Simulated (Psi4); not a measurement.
# CH3I (methyl iodide): HF/3-21G, part 2 of 2

Psi4 1.11. Earlier steps stand in the parts before.

### Step 3. The doublet anion at the same level

Input file job.inp:

```
memory 2200 MB

molecule system {
  -1 2
  C
  I 1 r2
  H 1 r3 2 a3
  H 1 r4 3 a4 2 d4
  H 1 r5 3 a5 4 d5

  r2 = 2.128963
  r3 = 1.085552
  a3 = 107.69756
  r4 = 1.085558
  a4 = 111.18526
  d4 = -117.76762
  r5 = 1.085549
  a5 = 111.18578
  d5 = -124.46407
  units angstrom
  symmetry c1
  no_reorient
  no_com
}

set {
  reference     uhf
  puream        true
  e_convergence 1e-09
  d_convergence 1e-08
  scf_type      pk
  maxiter       100
}

E, wfn = energy("scf/3-21G", return_wfn=True)
oeprop(wfn, "LOWDIN_CHARGES", "MULLIKEN_CHARGES", "WIBERG_LOWDIN_INDICES", title="SCF")
print_variables()
```

Run with:

```console
psi4 -i job.inp -o job.out -n 1
```

job.out:

```text
Psi4 1.11 release

   => Loading Basis Set <=

    Name: 3-21G
    Role: ORBITAL
    Keyword: BASIS

         ---------------------------------------------------------
                                   SCF
                              UHF Reference
                        1 Threads,   2098 MiB Core
         ---------------------------------------------------------

  ==> Geometry <==

    Molecular point group: c1
    Full point group: C1

    Geometry (in Angstrom), charge = -1, multiplicity = 2:

       Center              X                  Y                   Z               Mass
    ------------   -----------------  -----------------  -----------------  -----------------
         C           -0.000000115425     0.000000080569    -1.896576373819    12.000000000000
         I           -0.000000115425     0.000000080569     0.232386626181   126.904471900000
         H           -0.000000115425     1.034177711181    -2.226576029949     1.007825032230
         H            0.895632773599    -0.517090788351    -2.226568696068     1.007825032230
         H           -0.895616749638    -0.517098027384    -2.226571862688     1.007825032230

  Running in c1 symmetry.

  Rotational constants: A =      5.21312  B =      0.25303  C =      0.25303 [cm^-1]
  Rotational constants: A = 156285.47429  B =   7585.60738  C =   7585.60622 [MHz]
  Nuclear repulsion =  120.244513722496123

  Charge       = -1
  Multiplicity = 2
  Electrons    = 63
  Nalpha       = 32
  Nbeta        = 31

  ==> Algorithm <==

  SCF Algorithm Type is PK.
  DIIS enabled.
  MOM disabled.
  Fractional occupation disabled.
  Guess Type is SAD.
  Energy threshold   = 1.00e-09
  Density threshold  = 1.00e-08
  Integral threshold = 1.00e-12

  ==> Primary Basis <==

  Basis Set: 3-21G
    Blend: 3-21G
    Number of shells: 24
    Number of basis functions: 46
    Number of Cartesian functions: 48
    Spherical Harmonics?: true
    Max angular momentum: 2

  ==> Integral Setup <==

  Using in-core PK algorithm.
   Calculation information:
      Number of atoms:                   5
      Number of AO shells:              24
      Number of primitives:             51
      Number of atomic orbitals:        48
      Number of basis functions:        46

      Integral cutoff                 1.00e-12
      Number of threads:                 1

  Performing in-core PK
  Using 1169642 doubles for integral storage.
  We computed 42055 shell quartets total.
  Whereas there are 45150 unique shell quartets.

  ==> DiskJK: Disk-Based J/K Matrices <==

    J tasked:                  Yes
    K tasked:                  Yes
    wK tasked:                  No
    Memory [MiB]:             1573
    Schwarz Cutoff:          1E-12

  Minimum eigenvalue in the overlap matrix is 3.9778679984E-02.
  Reciprocal condition number of the overlap matrix is 1.0062123425E-02.
    Using symmetric orthogonalization.

  ==> Pre-Iterations <==

  SCF Guess: Superposition of Atomic Densities via on-the-fly atomic UHF (no occupation information).

   -------------------------
    Irrep   Nso     Nmo
   -------------------------
     A         46      46
   -------------------------
    Total      46      46
   -------------------------

  ==> Iterations <==

                        Total Energy        Delta E     RMS |[F,P]|

   @UHF iter SAD: -6925.12303811620950   -6.92512e+03   0.00000e+00
   @UHF iter   1: -6926.50207227632927   -1.37903e+00   8.34765e-03 ADIIS/DIIS
   @UHF iter   2: -6926.59676540450710   -9.46931e-02   2.74769e-03 ADIIS/DIIS
   @UHF iter   3: -6926.60498896188074   -8.22356e-03   4.76228e-04 ADIIS/DIIS
   @UHF iter   4: -6926.60551177293655   -5.22811e-04   2.12136e-04 ADIIS/DIIS
   @UHF iter   5: -6926.60565139014852   -1.39617e-04   7.71879e-05 DIIS
   @UHF iter   6: -6926.60568328126465   -3.18911e-05   2.41254e-05 DIIS
   @UHF iter   7: -6926.60568641287045   -3.13161e-06   5.76417e-06 DIIS
   @UHF iter   8: -6926.60568661468915   -2.01819e-07   2.68923e-06 DIIS
   @UHF iter   9: -6926.60568667379721   -5.91081e-08   7.01362e-07 DIIS
   @UHF iter  10: -6926.60568667694497   -3.14776e-09   1.22664e-07 DIIS
   @UHF iter  11: -6926.60568667700772   -6.27551e-11   2.43500e-08 DIIS
   @UHF iter  12: -6926.60568667701136   -3.63798e-12   5.75758e-09 DIIS
  Energy and wave function converged.

  ==> Post-Iterations <==

   @Spin Contamination Metric:   8.453998497E-03
   @S^2 Expected:                7.500000000E-01
   @S^2 Observed:                7.584539985E-01
   @S   Expected:                5.000000000E-01
   @S   Observed:                5.000000000E-01

    Orbital Energies [Eh]
    ---------------------

    Alpha Occupied:

       1A   -1169.721856     2A   -179.763952     3A   -168.006789
       4A   -168.005426     5A   -168.005426     6A    -37.534939
       7A    -32.426083     8A    -32.423244     9A    -32.423244
      10A    -23.876692    11A    -23.875327    12A    -23.875327
      13A    -23.873286    14A    -23.873286    15A    -10.931615
      16A     -6.965617    17A     -5.096801    18A     -5.088833
      19A     -5.088833    20A     -2.139280    21A     -2.135369
      22A     -2.135369    23A     -2.128375    24A     -2.128375
      25A     -0.767105    26A     -0.560828    27A     -0.359427
      28A     -0.359424    29A     -0.266008    30A     -0.116238
      31A     -0.116238    32A      0.066214

    Alpha Virtual:

      33A      0.492365    34A      0.525433    35A      0.525435
      36A      0.782094    37A      0.824437    38A      0.824437
      39A      0.829986    40A      1.159937    41A      1.159939
      42A      1.218117    43A      1.537990    44A      1.554269
      45A      1.554274    46A      2.098651

    Beta Occupied:

       1A   -1169.721181     2A   -179.763224     3A   -168.005101
       4A   -168.005101     5A   -168.005038     6A    -37.533831
       7A    -32.424035     8A    -32.422480     9A    -32.422480
      10A    -23.875444    11A    -23.874665    12A    -23.874665
      13A    -23.872804    14A    -23.872804    15A    -10.906891
      16A     -6.962382    17A     -5.091865    18A     -5.086936
      19A     -5.086936    20A     -2.135272    21A     -2.132735
      22A     -2.132735    23A     -2.126821    24A     -2.126821
      25A     -0.713015    26A     -0.533049    27A     -0.344251
      28A     -0.344248    29A     -0.170468    30A     -0.100779
      31A     -0.100779

    Beta Virtual:

      32A      0.405154    33A      0.505754    34A      0.541627
      35A      0.541628    36A      0.791554    37A      0.830772
      38A      0.830772    39A      0.858260    40A      1.167331
      41A      1.167333    42A      1.294196    43A      1.546471
      44A      1.567545    45A      1.567552    46A      2.143627

    Final Occupation by Irrep:
              A
    DOCC [    31 ]
    SOCC [     1 ]
    NA   [    32 ]
    NB   [    31 ]

  @UHF Final Energy: -6926.60568667701136

   => Energetics <=

    Nuclear Repulsion Energy =            120.2445137224961229
    One-Electron Energy =               -9785.9291654850385385
    Two-Electron Energy =                2739.0789650855303989
    Total Energy =                      -6926.6056866770113629

  UHF NO Occupations:
  HONO-2 :   30  A 1.9992431
  HONO-1 :   31  A 1.9976458
  HONO-0 :   32  A 1.0000000
  LUNO+0 :   33  A 0.0023542
  LUNO+1 :   34  A 0.0007569
  LUNO+2 :   35  A 0.0007568
  LUNO+3 :   36  A 0.0002562

Computation Completed

Properties will be evaluated at   0.000000,   0.000000,   0.000000 [a0]

Properties computed using the SCF density matrix

 Multipole Moments:

 ------------------------------------------------------------------------------------
     Multipole            Electronic (a.u.)      Nuclear  (a.u.)        Total (a.u.)
 ------------------------------------------------------------------------------------

 L = 1.  Multiply by 2.5417464519 to convert [e a0] to [Debye]
 Dipole X            :         -0.0000201            0.0000172           -0.0000029
 Dipole Y            :          0.0000113           -0.0000120           -0.0000007
 Dipole Z            :         10.9387186          -10.8520993            0.0866193
 Magnitude           :                                                    0.0866193

 ------------------------------------------------------------------------------------

	total time  =          2 seconds =       0.03 minutes

Properties will be evaluated at   0.000000,   0.000000,   0.000000 [a0]

Properties computed using the SCF density matrix

  Mulliken Charges: (a.u.)
   Center  Symbol    Alpha    Beta     Spin     Total
       1     C     3.70995  3.09532  0.61463 -0.80527
       2     I    27.03788 26.53611  0.50177 -0.57399
       3     H     0.41739  0.45619 -0.03880  0.12642
       4     H     0.41739  0.45619 -0.03880  0.12642
       5     H     0.41739  0.45619 -0.03880  0.12642

   Total alpha = 32.00000, Total beta = 31.00000, Total charge = -1.00000

  Lowdin Charges: (a.u.)
   Center  Symbol    Alpha    Beta     Spin     Total
       1     C     3.65185  3.00194  0.64991 -0.65378
       2     I    26.95804 26.53200  0.42604 -0.49004
       3     H     0.46337  0.48869 -0.02532  0.04794
       4     H     0.46337  0.48869 -0.02532  0.04794
       5     H     0.46337  0.48869 -0.02532  0.04794

  Total alpha = 32.00000, Total beta = 31.00000, Total charge = -1.00000

  Wiberg Bond Indices using Orthogonal Lowdin Orbitals:

  Total Bond Index:
  Irrep: 1 Size: 5 x 5

                 1                   2                   3                   4                   5

    1     0.00000000000000     0.61033630799185     0.98281960894296     0.98281962794650     0.98281993206435
    2     0.61033630799185     0.00000000000000     0.02353183505022     0.02353181038425     0.02353176978018
    3     0.98281960894296     0.02353183505022     0.00000000000000     0.00805615522235     0.00805633344982
    4     0.98281962794650     0.02353181038425     0.00805615522235     0.00000000000000     0.00805618421746
    5     0.98281993206435     0.02353176978018     0.00805633344982     0.00805618421746     0.00000000000000

  Alpha Contribution:
  Irrep: 1 Size: 5 x 5

                 1                   2                   3                   4                   5

    1     0.00000000000000     0.08069364213829     0.48732501154470     0.48732507057532     0.48732520940691
    2     0.08069364213829     0.00000000000000     0.01559129962546     0.01559128952389     0.01559124593723
    3     0.48732501154470     0.01559129962546     0.00000000000000     0.00465103266796     0.00465112697336
    4     0.48732507057532     0.01559128952389     0.00465103266796     0.00000000000000     0.00465104798823
    5     0.48732520940691     0.01559124593723     0.00465112697336     0.00465104798823     0.00000000000000

  Beta Contribution:
  Irrep: 1 Size: 5 x 5

                 1                   2                   3                   4                   5

    1     0.00000000000000     0.52964266585356     0.49549459739826     0.49549455737118     0.49549472265744
    2     0.52964266585356     0.00000000000000     0.00794053542477     0.00794052086035     0.00794052384295
    3     0.49549459739826     0.00794053542477     0.00000000000000     0.00340512255440     0.00340520647646
    4     0.49549455737118     0.00794052086035     0.00340512255440     0.00000000000000     0.00340513622923
    5     0.49549472265744     0.00794052384295     0.00340520647646     0.00340513622923     0.00000000000000

  Atomic Valences:

 #  #
 Irrep: 1
      1:    3.558795476945665
      2:    0.680931723206495
      3:    1.022463932665355
      4:    1.022463777770556
      5:    1.022464219511795

  Variable Map:
  ----------------------------------------------------------------------------
  "CURRENT ENERGY"           =>   -6926.605686677011
  "CURRENT REFERENCE ENERGY" =>   -6926.605686677011
  "DD SOLVATION ENERGY"      =>       0.000000000000
  "HF KINETIC ENERGY"        =>    6945.596348464902
  "HF POTENTIAL ENERGY"      =>  -13872.202035141912
  "HF TOTAL ENERGY"          =>   -6926.605686677011
  "HF VIRIAL RATIO"          =>       1.997265798236
  "NUCLEAR REPULSION ENERGY" =>     120.244513722496
  "ONE-ELECTRON ENERGY"      =>   -9785.929165485039
  "PCM POLARIZATION ENERGY"  =>       0.000000000000
  "PE ENERGY"                =>       0.000000000000
  "SCF ITERATION ENERGY"     =>   -6926.605686677011
  "SCF ITERATIONS"           =>      12.000000000000
  "SCF TOTAL ENERGY"         =>   -6926.605686677011
  "TWO-ELECTRON ENERGY"      =>    2739.078965085530

  Array Variable Map:
  ----------------------------------------------------------------------------
  "CURRENT DIPOLE"           =>      -0.000002887113 ... 0.086619290100 1 by 3
  "SCF DIPOLE"               =>      -0.000002887113 ... 0.086619290100 1 by 3
  "SCF TOTAL ENERGIES"       =>   -6925.123038116210 ... -6926.605686677011 1 by 13

    Psi4 run time: 0:00:01.35
```

It took 3.6 s on 1 thread of AMD EPYC 7R43 (Zen 3), shared host; peak memory 0.18 GiB.

### Step 4. Summary of results

What follows sums up all 2 parts.

At HF/3-21G:

| quantity | value |
| --- | --- |
| singlet CH3I: total energy | -6926.70020 Eh |
| singlet CH3I: dipole moment | 1.85 D |
| singlet CH3I: HOMO energy | -9.66 eV |
| singlet CH3I: LUMO energy | 3.36 eV |
| singlet CH3I: HOMO–LUMO gap | 13.02 eV |
| doublet anion: total energy | -6926.60569 Eh |
| doublet anion: HOMO energy (highest over α and β) | 1.80 eV |
| doublet anion: LUMO energy (lowest over α and β) | 11.02 eV |
| doublet anion: ⟨S²⟩ | 0.758 |
| vertical electron affinity (to the doublet anion) | -2.572 eV |

**Reading.** The anion lies 2.57 eV (248 kJ/mol) above the neutral: the electron isn't bound at this level, and such a value depends on the basis. Without diffuse functions anions come out too high. Hartree–Fock misses the correlation that binds many anions. Relativity is left out (singlet CH3I) although the molecule holds a heavy atom. At HF/3-21G: Experiment gives 1.62 D for the dipole moment (NIST CCCBDB), so the computed value is 0.23 D (14 %) too high. The HOMO (doublet anion) lies at positive energy, 1.80 eV: the electron is unbound at this level or held by a compact basis; values depend on the basis. Relativity is left out (doublet anion) although the molecule holds a heavy atom.
